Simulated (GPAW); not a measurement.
**Zr4C5 in GPAW: the effect of functional**

The system is Zr4C5, a slab with vacuum.

```
C Zr
1.0
     3.32370    0.00000    0.00000
    -1.66185    2.87841    0.00000
     0.00000    0.00000   25.85516
C Zr
5 4
Cartesian
  1.6618 0.9595 7.5000
  0.0000 1.9189 10.2138
  0.0000 0.0000 12.9276
  1.6618 0.9595 15.6414
  0.0000 1.9189 18.3552
  0.0000 0.0000 8.8569
  1.6618 0.9595 11.5707
  0.0000 1.9189 14.2845
  0.0000 0.0000 16.9983
```

The cell isn't the ideal one: the (1 1 1) slab of ZrC, cut from the database cell, not relaxed.

Alike in all runs:

- Program: GPAW 26.7.0
- Task: relaxation of the atoms
- Cutoff: 600 eV
- Basis: pw
- k mesh: 7 × 7 × 1
- Occupations: fermi-dirac, width 0.05 eV
- Spin: no spin polarisation

Each run relaxes the cell or the atoms first.

```tsv
functional	potentials or basis	work function (eV)
LDA	the program's PAW data sets (release 1.2.1) made for this functional	?
PBE	GPAW PAW data sets (gpaw-data 1.2.1)	6.81
PBEsol	PAW data sets generated in the run's folder for this functional	6.84
RPBE	the program's PAW data sets (release 1.2.1) made for this functional	6.72
```

Question: What does the run with functional LDA give?

Answer: Work function 7.00 eV.

Caveats: the real-space grid changes only in steps as the cell moves.

Wall time of the runs with 9 atoms in the input: PBEsol relaxation, 18 min; LDA relaxation, 20 min; PBE relaxation, 21 min; RPBE relaxation, 22 min. They ran on one thread of AMD EPYC 7R43 (Zen 3). This isn't a like-for-like benchmark. The hosts were shared with other jobs, which can slow a run.
